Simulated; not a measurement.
# C₂H₃BCl₃N: one molecule under many settings, part 2 of 2

Gaussian basis; the settings change from run to run.

## (7) PBE-QIDH/aug-cc-pVTZ

Set apart from the defaults: charge -1, multiplicity 2, a point charge of -1.00 e beside it, the search for lower states set to off.

in.yaml

```yaml
crystal:
  periodic: [false, false, false]
  atoms:
    - {symbol: C, position_ang: [0.761321, -1.375764, 1.397372]}
    - {symbol: C, position_ang: [0.245577, -0.435468, 0.438925]}
    - {symbol: N, position_ang: [-0.162942, 0.308995, -0.319967]}
    - {symbol: B, position_ang: [-0.731212, 1.341043, -1.371835]}
    - {symbol: Cl, position_ang: [0.529253, 2.653832, -1.475528]}
    - {symbol: Cl, position_ang: [-2.315396, 1.907626, -0.670048]}
    - {symbol: Cl, position_ang: [-0.918514, 0.389044, -2.915092]}
    - {symbol: H, position_ang: [1.299244, -2.169011, 0.875437]}
    - {symbol: H, position_ang: [1.441168, -0.863269, 2.080117]}
    - {symbol: H, position_ang: [-0.065401, -1.808225, 1.963517]}
basis:
  gaussian: {orbitals: aug-cc-pVTZ, point_charges: [{charge: -1.00, position_ang: [5.648, 0.963, 0.909]}]}
total_charge: -1
magnetization: {spin_polarized: true, initial_magnetization: 1}
hamiltonian: {xc: {name: PBE-QIDH}}
scf: {lower_state_search: off}
output: {forces: true}
```

The run is started by

```console
dft run in.yaml --threads 4 --pin off --events-out ev --progress --plain --max-ram 11315MiB
```

The log of the run, shortened:

```text
Functional definition: PBE-QIDH
  name "PBE-QIDH"
  cite "Brémond, Sancho-García, Pérez-Jiménez & Adamo, J. Chem. Phys. 141, 031101 (2014) doi:10.1063/1.4890314"
  cite "Perdew, Burke & Ernzerhof, Phys. Rev. Lett. 77, 3865 (1996) doi:10.1103/PhysRevLett.77.3865"
[...]
2317 factors; integrals over basis functions are off by at most 7.6e-4 eV
[...]
a density is far from that of the atoms, so the factors are made again for it
2367 factors; integrals over basis functions are off by at most 7.7e-4 eV
[...]
mean field -41824.93366009 eV, -1537.0379620499 hartree, gradient 9.8e-6 eV, S^2 0.750051; 1 other end points of the search recorded, 0 dependent functions left out
19 core orbitals not correlated: weight in the atoms' cores, before any rotation towards them, 1.000 or more for the frozen orbitals, at most 0.000 for the correlated occupied ones
[...]
Atom 1 at     0.245577    -0.435468     0.438925 Å, force     0.272282    -0.220159     0.280149 eV/Å
Atom 2 at    -0.162942     0.308995    -0.319967 Å, force    -0.298517     0.342055    -0.391469 eV/Å
Atom 3 at    -0.731212     1.341043    -1.371835 Å, force     0.389327    -0.323168     0.520064 eV/Å
Atom 4 at     0.529253     2.653832    -1.475528 Å, force    -0.160377     0.034671    -0.124033 eV/Å
Atom 5 at    -2.315396     1.907626    -0.670048 Å, force    -0.114104     0.116372    -0.111477 eV/Å
Atom 6 at    -0.918514     0.389044    -2.915092 Å, force    -0.085452     0.060862    -0.180879 eV/Å
Atom 7 at     1.299244    -2.169011     0.875437 Å, force    -0.104880     0.118107     0.044820 eV/Å
Atom 8 at     1.441168    -0.863269     2.080117 Å, force    -0.059124    -0.009876    -0.164110 eV/Å
Atom 9 at    -0.065401    -1.808225     1.963517 Å, force     0.003816    -0.090759    -0.030044 eV/Å
Dipole moment:     1.566654     2.148869    -1.878747 e Å
Checks for a lower state left out: starts, cluster_reference, orbital_swaps, neighbouring_geometries, increment
```

Wall time 4.6 min (4 threads of Arm Neoverse V1, shared host); peak memory 3.2 GiB.

Largest force 0.726 eV/Å, ⟨S²⟩ 0.750.

## (8) B97M-V/6-31G

This run has charge -1, multiplicity 2, atoms shaken by 0.15 Å.

in.yaml

```yaml
crystal:
  periodic: [false, false, false]
  atoms:
    - {symbol: C, position_ang: [0.536343, -1.491733, 1.354721]}
    - {symbol: C, position_ang: [0.269034, -0.371368, 0.299008]}
    - {symbol: N, position_ang: [-0.405412, 0.489767, -0.436533]}
    - {symbol: B, position_ang: [-0.640967, 1.482437, -1.075338]}
    - {symbol: Cl, position_ang: [0.211870, 2.852376, -1.375128]}
    - {symbol: Cl, position_ang: [-2.199339, 2.085679, -0.903264]}
    - {symbol: Cl, position_ang: [-0.893891, 0.292192, -2.871074]}
    - {symbol: H, position_ang: [1.229980, -2.159974, 0.845910]}
    - {symbol: H, position_ang: [1.649107, -0.730775, 2.000902]}
    - {symbol: H, position_ang: [-0.219572, -1.891649, 1.948642]}
basis:
  gaussian: {orbitals: 6-31G}
total_charge: -1
magnetization: {spin_polarized: true, initial_magnetization: 1}
hamiltonian: {xc: {name: B97M-V}}
```

The command is unchanged.

The log of the run, shortened:

```text
Functional definition: B97M-V
  name "B97M-V"
  cite "Mardirossian & Head-Gordon, J. Chem. Phys. 142, 074111 (2015) doi:10.1063/1.4907719"
  cite "Becke, J. Chem. Phys. 107, 8554 (1997) doi:10.1063/1.475007"
  cite "Vydrov & Van Voorhis, J. Chem. Phys. 133, 244103 (2010) doi:10.1063/1.3521275"
  # Of w^i u^j: cxij and so on, Table III.
[...]
  gx(w, u) = cx00 + cx01*u + cx02*u^2 + (cx10 + cx11*u)*w
  gss(w, u) = css00 + css02*u^2 + css10*w + (css32*w^3 + css42*w^4)*u^2
  gos(w, u) = cos00 + cos01*u + cos03*u^3 + cos10*w + cos32*w^3*u^2
[...]
      + integral(e_c_pw_mod_opposite_spin*gos(b97_w_opposite, b97_u_opposite)) + vv10(b, c)
1028 factors; integrals over basis functions are off by at most 2.2e-4 eV
[...]
mean field -41841.59773257 eV, -1537.6503554185 hartree, gradient 8.2e-6 eV, S^2 0.758680; 3 other end points of the search recorded, 0 dependent functions left out
reference -41841.59778254 eV, -1537.6503572549 hartree; 40, 39 occupied and 41, 42 virtual orbitals, 1028 factors
Total energy: -41841.59778254 eV, -1537.6503572549 hartree
```

Run time: 12 s. Hardware: 4 threads of Arm Neoverse V1, shared host; peak memory 0.36 GiB.

⟨S²⟩ 0.759.

## (9) BHLYP/def2-mTZVP

Options: D4 dispersion, the search for lower states set to off.

in.yaml

```yaml
crystal:
  periodic: [false, false, false]
  atoms:
    - {symbol: C, position_ang: [0.761321, -1.375764, 1.397372]}
    - {symbol: C, position_ang: [0.245577, -0.435468, 0.438925]}
    - {symbol: N, position_ang: [-0.162942, 0.308995, -0.319967]}
    - {symbol: B, position_ang: [-0.731212, 1.341043, -1.371835]}
    - {symbol: Cl, position_ang: [0.529253, 2.653832, -1.475528]}
    - {symbol: Cl, position_ang: [-2.315396, 1.907626, -0.670048]}
    - {symbol: Cl, position_ang: [-0.918514, 0.389044, -2.915092]}
    - {symbol: H, position_ang: [1.299244, -2.169011, 0.875437]}
    - {symbol: H, position_ang: [1.441168, -0.863269, 2.080117]}
    - {symbol: H, position_ang: [-0.065401, -1.808225, 1.963517]}
basis:
  gaussian: {orbitals: def2-mTZVP}
hamiltonian: {xc: {name: BHLYP}, dispersion: d4}
scf: {lower_state_search: off}
output: {forces: true}
```

Same command.

The log of the run, shortened:

```text
Functional definition: BHLYP
  name "BHLYP"
  cite "Becke, J. Chem. Phys. 98, 1372 (1993) doi:10.1063/1.464304"
  cite "Becke, Phys. Rev. A 38, 3098 (1988) doi:10.1103/PhysRevA.38.3098"
  cite "Lee, Yang & Parr, Phys. Rev. B 37, 785 (1988) doi:10.1103/PhysRevB.37.785"
[...]
1343 factors; integrals over basis functions are off by at most 1.4e-3 eV
[...]
mean field -41859.66516937 eV, -1538.3143214743 hartree, gradient 4.5e-6 eV, S^2 0.000000; 0 other end points of the search recorded, 0 dependent functions left out
[...]
reference -41859.66537856 eV, -1538.3143291619 hartree; 39, 39 occupied and 112, 112 virtual orbitals, 1343 factors
Total energy: -41860.07120484 eV, -1538.3292430025 hartree
Atom 0 at     0.761321    -1.375764     1.397372 Å, force     0.139136    -0.254093     0.258489 eV/Å
Atom 1 at     0.245577    -0.435468     0.438925 Å, force    -0.544210     0.992746    -1.012230 eV/Å
Atom 2 at    -0.162942     0.308995    -0.319967 Å, force     0.539572    -0.985267     1.004624 eV/Å
Atom 3 at    -0.731212     1.341043    -1.371835 Å, force     0.027741    -0.049637     0.050648 eV/Å
Atom 4 at     0.529253     2.653832    -1.475528 Å, force     0.104325     0.117661    -0.013985 eV/Å
Atom 5 at    -2.315396     1.907626    -0.670048 Å, force    -0.138537     0.053664     0.053860 eV/Å
Atom 6 at    -0.918514     0.389044    -2.915092 Å, force    -0.018474    -0.075590    -0.137579 eV/Å
Atom 7 at     1.299244    -2.169011     0.875437 Å, force    -0.160403     0.234060     0.162575 eV/Å
Atom 8 at     1.441168    -0.863269     2.080117 Å, force    -0.201474    -0.159605    -0.201383 eV/Å
Atom 9 at    -0.065401    -1.808225     1.963517 Å, force     0.252324     0.126061    -0.165019 eV/Å
Dipole moment:     0.750071    -1.364576     1.390871 e Å
Checks for a lower state left out: stability, starts, cluster_reference, orbital_swaps, neighbouring_geometries, increment
```

It took 2.3 s on 4 threads of Arm Neoverse V1, shared host; peak memory 0.34 GiB.

Largest force 1.519 eV/Å, dipole 10.03 D.

## (10) revPBE0/def2-mTZVP

Set apart from the defaults: D3(BJ) dispersion.

in.yaml: that of step 9 with these lines changed.

```diff
@@ -15,4 +15,2 @@
   gaussian: {orbitals: def2-mTZVP}
-hamiltonian: {xc: {name: BHLYP}, dispersion: d4}
-scf: {lower_state_search: off}
-output: {forces: true}
+hamiltonian: {xc: {name: revPBE0}, dispersion: d3bj}
```

Same command.

The log of the run, shortened:

```text
Functional definition: revPBE0
  name "revPBE0"
  cite "Zhang & Yang, Phys. Rev. Lett. 80, 890 (1998) doi:10.1103/PhysRevLett.80.890"
  cite "Adamo & Barone, J. Chem. Phys. 110, 6158 (1999) doi:10.1063/1.478522"
  cite "Perdew, Burke & Ernzerhof, Phys. Rev. Lett. 77, 3865 (1996) doi:10.1103/PhysRevLett.77.3865"
[...]
1499 factors; their error is unknown
[...]
mean field -41854.26896506 eV, -1538.1160146237 hartree, gradient 8.0e-5 eV, S^2 0.000000; 0 other end points of the search recorded, 0 dependent functions left out
reference -41854.26900706 eV, -1538.1160161669 hartree; 39, 39 occupied and 112, 112 virtual orbitals, 1499 factors
Total energy: -41854.91868668 eV, -1538.1398914527 hartree
```

Wall time 2.3 s (4 threads of Arm Neoverse V1, shared host); peak memory 0.38 GiB.

## (11) The runs in one table

```
               level  charge  multiplicity               geometry  functions  energy (eV)     time
      LC-wPBE/STO-3G      -1             2                relaxed         50   -41380.748     23 s
        wB97/pcseg-2       0             1                relaxed        264   -41862.735     20 s
       r2SCANh/6-31G       0             1  relaxed, point charge         81   -41850.875    3.2 s
     BLYP/def2-TZVPD       0             1                relaxed        313   -41861.838      6 s
       wB97X-V/6-31G       0             1                relaxed         81   -41849.288      6 s
PBE-QIDH/aug-cc-pVTZ      -1             2  relaxed, point charge        403   -41837.391  4.6 min
        B97M-V/6-31G      -1             2                 shaken         81   -41841.598     12 s
    BHLYP/def2-mTZVP       0             1                relaxed        151   -41860.071    2.3 s
  revPBE0/def2-mTZVP       0             1                relaxed        151   -41854.919    2.3 s
```

## (12) What came out

What follows sums up all 2 parts.

| quantity | value |
| --- | --- |
| runs | 9 |
| quickest | BHLYP/def2-mTZVP, 2.3 s |
| slowest | PBE-QIDH/aug-cc-pVTZ, 4.6 min |
| spread of total energies, same state and geometry | 13.4 eV |
| dipole, same state and geometry | 10.01 to 10.55 D |

**Reading.** Run time spans a factor of 120, from BHLYP/def2-mTZVP to PBE-QIDH/aug-cc-pVTZ. The jobs differ in tasks and options as well as level. Total energies at one charge and spin differ by 13 eV between levels, so only differences within one level mean anything. At the PBE0-D4/def2-TZVP geometry and in the same state, the sound runs without point charges leave forces up to 1.75 eV/Å (wB97X-V/6-31G). At that geometry and state the dipole changes by 5 % between the lowest and highest value.
